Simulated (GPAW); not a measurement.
Crystal: Co3Ir.

```
CELL_PARAMETERS angstrom
3.58256 0.00000 0.00000
0.00000 3.58256 0.00000
0.00000 0.00000 3.58256
ATOMIC_POSITIONS crystal
Ir 0.00000 0.00000 0.00000
Co 0.50000 0.50000 0.00000
Co 0.50000 0.00000 0.50000
Co 0.00000 0.50000 0.50000
```

The cell comes from a database or a generator and needn't be the stable form of this composition.

Base run:

```yaml
Program: GPAW 26.7.0
Functional: PBEsol
Potentials_or_basis: PAW data sets generated in the run's folder for this functional
Cutoff: 600 eV
Basis: pw
k_mesh: 8 × 8 × 8
Occupations: fermi-dirac, width 0.05 eV
Spin: collinear spin, ferromagnetic start
Starting_moments: "[0.6, 2.0, 2.0, 2.0] μB"
Hubbard_terms: Co d U = 6 eV
```

Its results: pressure 32.1 GPa; net moment 7.08 μB per cell; site moments Ir +0.21; Co +2.34 μB.

Q: The run is repeated on the same cell with these changes: hubbard terms from Co d U = 6 eV to Co d U = 2 eV. What comes out?

A: Pressure 9.2 GPa; net moment 6.81 μB per cell; site moments Ir +0.70; Co +2.09 μB.

Caveats: the U is typed as a test and isn't derived for this compound; the pressure on the cell as given is tens of GPa (some runs).

Not every run made on this cell is shown here.

Run times: of two timed runs behind this (PBEsol+U band structure; inputs of 4 atoms), the shorter took 4.9 min of wall time and the longer 7.3 min, on one thread of Arm Neoverse V1. The hosts were shared with other jobs, which can slow a run.
